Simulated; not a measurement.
# ThTe: one cell under several functionals, part 2 of 2

How much do pressure and electronic structure of ThTe hang on the functional? The cell is held and solved under LDA, PBEsol, r²SCAN. Some runs scale the volume too.

Several functionals; a database cell (COD). Earlier steps stand in the parts before.

## (6) r²SCAN, LAPW

input.yaml reads:

```yaml
crystal:
  lattice:
    - [3.827, 0.0, 0.0]
    - [0.0, 3.827, 0.0]
    - [0.0, 0.0, 3.827]
  atoms:
    - { symbol: Th, position: [0.0, 0.0, 0.0] }
    - { symbol: Te, position: [0.5, 0.5, 0.5] }
kpoints:
  mp_grid: { grid: [9, 9, 9] }
  band_path:
    path:
      - [0.0, 0.0, 0.0]
      - [0.0, 0.5, 0.0]
      - [0.5, 0.5, 0.0]
      - [0.0, 0.0, 0.0]
      - [0.5, 0.5, 0.5]
      - [0.0, 0.5, 0.0]
      - [0.5, 0.5, 0.5]
      - [0.5, 0.5, 0.0]
    npoints: 5
scf:
  occupations: { method: fermi_dirac, width: 0.05 }
hamiltonian:
  xc: r2scan
  pseudopotentials: { kind: all_electron, lapw: { basis_error: 0.0005 } }
output:
  forces: true
  stress: true
  eigenvalues: true
```

Started as:

```bash
dft run input.yaml --threads 1 --pin off --max-ram 2048MiB --backend cpu --events-out ev --progress --plain --runs-dir out
```

Log, shortened:

```text
LAPW: plane waves up to 6.634 Å⁻¹, error target 5.0e-4 eV per atom; small_component_spin mean_spin; Te in spheres of 1.663 Å, 24 of its electrons in bands, Dirac shells []; Th in spheres of 1.651 Å, 30 of its electrons in bands, Dirac shells []
[...]
Pseudopotentials: kind: all_electron
Pseudopotential: Th, LAPW, valence charge 30, Koelling and Harmon's equation, gaussian nucleus
Pseudopotential: Te, LAPW, valence charge 24, Koelling and Harmon's equation, gaussian nucleus
Functional definition: r2SCAN
[...]
Crystal: 2 atoms, lattice volume = 56.050 Å³
Basis set: ecut = 167.68985679041668 eV, 257 PW (Γ), exchange–correlation at level 3
Bands: 33, of which v1, the nominal top of the filled ones, is band 27 counted from 1 (26 counted from 0)
Symmetry: 48 space group operations
Space group: Pm-3m (ITA 221), of the structure as read, at distance tolerance 3.8e-5 Å
k-points: 35 of 729
[...]
the basis was enlarged: its passes take 4.7 MiB over the memory plan, 1 of 1 planned eigensolver slots
[...]
SCF iter   2: F=-904302.157502 eV  HF=-904302.157500 eV  |F-HF|=1.19e-6  |Δ(HF+E_count)|=   3.42e-6  Δρ=1.35e-5  dr2=1.41e-8  dr2_τ=1.50e-8  ethr=7.53e-11  ⟨swp⟩=3.0  Hψ=4097  notcnv=0
[...]
the run goes on from the SCF that solved its state again
NSCF: frozen V_eff on 36 k-points
SCF converged after 13 iterations
Free energy (F): -904302.157502 eV
[...]
E sigma→0 (E₀):  -904302.151411 eV
Entropy (-TS):   -0.012182 eV (-6.091 meV/atom)
Fermi energy:    20.086981 eV
[...]
--- Forces (eV/Å), atoms counted from 1 ---
  atom   1  Th    -0.00000000     0.00000000    -0.00000000
  atom   2  Te    -0.00000000    -0.00000000     0.00000000
[...]
--- Stress (GPa, compression-positive) ---
        2.703256      -0.000000       0.000000
       -0.000000       2.703256       0.000000
        0.000000       0.000000       2.703256
  P = ⅓ Tr σ = 2.7033 GPa (27.033 kbar)
--- Band table (eV; the first three rows and the last of 35) ---
[...]
```

Run time: 62 s. Hardware: 1 thread of AMD EPYC, shared host; peak memory 0.5 GiB.

Result: pressure 2.70 GPa; no gap.

## (7) r²SCAN, PAW

Changes to input.yaml since step 6:

```diff
@@ -25,3 +25,3 @@
   xc: r2scan
-  pseudopotentials: { kind: all_electron, lapw: { basis_error: 0.0005 } }
+  pseudopotentials: { kind: paw }
 output:
@@ -30 +30,6 @@
   eigenvalues: true
+  efg: { contact_densities: true }
+  write_density: true
+  write_potential: true
+  elf: true
+  volumetric_format: npy
```

Started as:

```bash
dft run input.yaml --threads 1 --pin off --max-ram 2048MiB --backend cpu --events-out ev --progress --plain --runs-dir out
```

Log, shortened:

```text
Te, Th: output.efg is read without spin–orbit coupling, which moves field gradients at and beside such atoms by some per cent and up to a factor of two; PAW files take it under magnetization.noncollinear and magnetization.spin_orbit
[...]
Pseudopotentials: kind: paw
Pseudopotential: Th, paw, valence charge 12, recommended cutoff 500 eV (meta_gga)
Pseudopotential: Te, paw, valence charge 16, recommended cutoff 500 eV (meta_gga)
Functional definition: r2SCAN
[...]
Crystal: 2 atoms, lattice volume = 56.050 Å³
Basis set: ecut = 500 eV, 1365 PW (Γ), exchange–correlation on 120×120×120 points (64 copies of the dense FFT grid, shifted against one another)
Bands: 18, of which v1, the nominal top of the filled ones, is band 14 counted from 1 (13 counted from 0)
Symmetry: 48 space group operations
Space group: Pm-3m (ITA 221), of the structure as read, at distance tolerance 3.8e-5 Å
[...]
  atom   1  Th    -0.00000000    -0.00000000     0.00000000
  atom   2  Te     0.00000000     0.00000000    -0.00000000
[...]
--- Stress (GPa, compression-positive) ---
        2.655439       0.000000       0.000000
        0.000000       2.655439       0.000000
        0.000000       0.000000       2.655439
  P = ⅓ Tr σ = 2.6554 GPa (26.554 kbar)
--- PAW observables at the nuclei: V_zz in 10²¹ V/m², potentials from the cell's mean, atoms counted from 1 ---
  atom   1  Th V_zz =    +0.000000   η = 0.0000   by run symmetry: forbidden
            electrostatic potential = -20419.788924 V   contact ρ = 31061888.835527 e/Å³
  atom   2  Te V_zz =    +0.000000   η = 0.0000   by run symmetry: forbidden
            electrostatic potential = -8656.202373 V   contact ρ = 1467788.690411 e/Å³
--- Band table (eV; the first three rows and the last of 35) ---
  k-point 0: bands = ["-25.5038", "-22.6840", "-22.6840", "-22.6840", "-22.6769", "-22.6769", "-2.7680", "-2.7680", "-2.7680", "2.0352", "13.5285", "13.5285", "13.5736", "13.5736", "13.5736", "17.4071", "17.4071", "17.4071"]
[...]
```

Run time: 23 s. Hardware: 1 thread of AMD EPYC, shared host; peak memory 0.61 GiB.

This run gives: pressure 2.66 GPa; no gap.

## (8) r²SCAN, LAPW, volume × 0.96

input.yaml reads:

```yaml
crystal:
  lattice:
    - [3.7752774434, 0.0, 0.0]
    - [0.0, 3.7752774434, 0.0]
    - [0.0, 0.0, 3.7752774434]
  atoms:
    - { symbol: Th, position: [0.0, 0.0, 0.0] }
    - { symbol: Te, position: [0.5, 0.5, 0.5] }
kpoints:
  mp_grid: { grid: [9, 9, 9] }
scf:
  occupations: { method: fermi_dirac, width: 0.05 }
hamiltonian:
  xc: r2scan
  pseudopotentials: { kind: all_electron, lapw: { basis_error: 0.0005 } }
output:
  forces: true
  stress: true
  eigenvalues: true
```

Started as:

```bash
dft run input.yaml --threads 1 --pin off --max-ram 2048MiB --backend cpu --events-out ev --progress --plain --runs-dir out
```

Log, shortened:

```text
LAPW: plane waves up to 6.753 Å⁻¹, error target 5.0e-4 eV per atom; small_component_spin mean_spin; Te in spheres of 1.643 Å, 24 of its electrons in bands, Dirac shells []; Th in spheres of 1.627 Å, 30 of its electrons in bands, Dirac shells []
[...]
Pseudopotentials: kind: all_electron
Pseudopotential: Th, LAPW, valence charge 30, Koelling and Harmon's equation, gaussian nucleus
Pseudopotential: Te, LAPW, valence charge 24, Koelling and Harmon's equation, gaussian nucleus
Functional definition: r2SCAN
[...]
Crystal: 2 atoms, lattice volume = 53.808 Å³
Basis set: ecut = 173.74821377844 eV, 257 PW (Γ), exchange–correlation at level 3
Bands: 33, of which v1, the nominal top of the filled ones, is band 27 counted from 1 (26 counted from 0)
Symmetry: 48 space group operations
Space group: Pm-3m (ITA 221), of the structure as read, at distance tolerance 3.8e-5 Å
k-points: 35 of 729
[...]
the basis was enlarged: its passes take 6.2 MiB over the memory plan, 1 of 1 planned eigensolver slots
[...]
SCF iter   2: F=-904302.090317 eV  HF=-904302.090316 eV  |F-HF|=1.35e-6  |Δ(HF+E_count)|=   3.82e-6  Δρ=1.54e-5  dr2=1.68e-8  dr2_τ=2.07e-8  ethr=8.96e-11  ⟨swp⟩=3.0  Hψ=3906  notcnv=0
[...]
the run goes on from the SCF that solved its state again
SCF converged after 13 iterations
Free energy (F): -904302.090317 eV
[...]
E sigma→0 (E₀):  -904302.084206 eV
Entropy (-TS):   -0.012222 eV (-6.111 meV/atom)
Fermi energy:    21.006859 eV
[...]
--- Forces (eV/Å), atoms counted from 1 ---
  atom   1  Th    -0.00000000    -0.00000000     0.00000000
  atom   2  Te    -0.00000000     0.00000000     0.00000000
[...]
--- Stress (GPa, compression-positive) ---
        7.048532       0.000000       0.000000
        0.000000       7.048532       0.000000
        0.000000       0.000000       7.048532
  P = ⅓ Tr σ = 7.0485 GPa (70.485 kbar)
--- Band table (eV; the first three rows and the last of 35) ---
[...]
```

Wall time 55 s (1 thread of AMD EPYC, shared host); peak memory 0.52 GiB.

Read from it: pressure 7.05 GPa; no gap.

## (9) r²SCAN, PAW, volume × 0.96

Changes to input.yaml since step 8:

```diff
@@ -14,3 +14,3 @@
   xc: r2scan
-  pseudopotentials: { kind: all_electron, lapw: { basis_error: 0.0005 } }
+  pseudopotentials: { kind: paw }
 output:
@@ -19 +19,2 @@
   eigenvalues: true
+  efg: { contact_densities: true }
```

Started as:

```bash
dft run input.yaml --threads 1 --pin off --max-ram 2048MiB --backend cpu --events-out ev --progress --plain --runs-dir out
```

Log, shortened:

```text
Te, Th: output.efg is read without spin–orbit coupling, which moves field gradients at and beside such atoms by some per cent and up to a factor of two; PAW files take it under magnetization.noncollinear and magnetization.spin_orbit
[...]
Pseudopotentials: kind: paw
Pseudopotential: Th, paw, valence charge 12, recommended cutoff 500 eV (meta_gga)
Pseudopotential: Te, paw, valence charge 16, recommended cutoff 500 eV (meta_gga)
Functional definition: r2SCAN
[...]
Crystal: 2 atoms, lattice volume = 53.808 Å³
Basis set: ecut = 500 eV, 1357 PW (Γ), exchange–correlation on 120×120×120 points (64 copies of the dense FFT grid, shifted against one another)
Bands: 18, of which v1, the nominal top of the filled ones, is band 14 counted from 1 (13 counted from 0)
Symmetry: 48 space group operations
Space group: Pm-3m (ITA 221), of the structure as read, at distance tolerance 3.8e-5 Å
[...]
  atom   1  Th    -0.00000000     0.00000000     0.00000000
  atom   2  Te     0.00000000    -0.00000000     0.00000000
[...]
--- Stress (GPa, compression-positive) ---
        6.993511       0.000000       0.000000
       -0.000000       6.993511       0.000000
        0.000000      -0.000000       6.993511
  P = ⅓ Tr σ = 6.9935 GPa (69.935 kbar)
--- PAW observables at the nuclei: V_zz in 10²¹ V/m², potentials from the cell's mean, atoms counted from 1 ---
  atom   1  Th V_zz =    -0.000000   η = 0.0000   by run symmetry: forbidden
            electrostatic potential = -20420.934005 V   contact ρ = 31061895.752247 e/Å³
  atom   2  Te V_zz =    +0.000000   η = 0.0000   by run symmetry: forbidden
            electrostatic potential = -8657.114423 V   contact ρ = 1467787.503914 e/Å³
--- Band table (eV; the first three rows and the last of 35) ---
  k-point 0: bands = ["-24.6391", "-21.9865", "-21.9865", "-21.9865", "-21.9792", "-21.9792", "-1.9139", "-1.9139", "-1.9139", "2.5762", "14.1332", "14.1332", "14.3348", "14.3348", "14.3348", "18.2226", "18.2226", "18.2226"]
[...]
```

Wall time 19 s (1 thread of AMD EPYC, shared host); peak memory 0.6 GiB.

This run gives: pressure 6.99 GPa; no gap.

## (10) Functionals side by side

| run | pressure (GPa) | SCF cycles, all passes |
| --- | --- | --- |
| LDA, LAPW | -3.32 | 10 |
| LDA, PAW | -3.39 | 6 |
| PBEsol, LAPW | -1.82 | 10 |
| PBEsol, PAW | -1.88 | 6 |
| r²SCAN, LAPW | 2.70 | 13 |
| r²SCAN, PAW | 2.66 | 7 |
| r²SCAN, LAPW, volume × 0.96 | 7.05 | 13 |
| r²SCAN, PAW, volume × 0.96 | 6.99 | 7 |

## (11) Results

This closing draws on all 2 parts.

| quantity | value |
| --- | --- |
| pressure, LDA (LAPW) | -3.32 GPa |
| pressure, PBEsol (LAPW) | -1.82 GPa |
| pressure, r²SCAN (LAPW) | 2.70 GPa |
| pressure, r²SCAN, LAPW, volume × 0.96 | 7.05 GPa |

What this shows: LAPW pressures run LDA (-3.3 GPa) < PBEsol (-1.8 GPa) < r²SCAN (2.7 GPa); a lower pressure means a smaller equilibrium volume. Over the pairs set side by side here (LDA, PBEsol, r²SCAN, r²SCAN), PAW stays within 0.06 GPa of LAPW. Spin-orbit coupling is left out, though the cell holds Th; in elements this heavy it can shift bands and gaps by tenths of an eV.
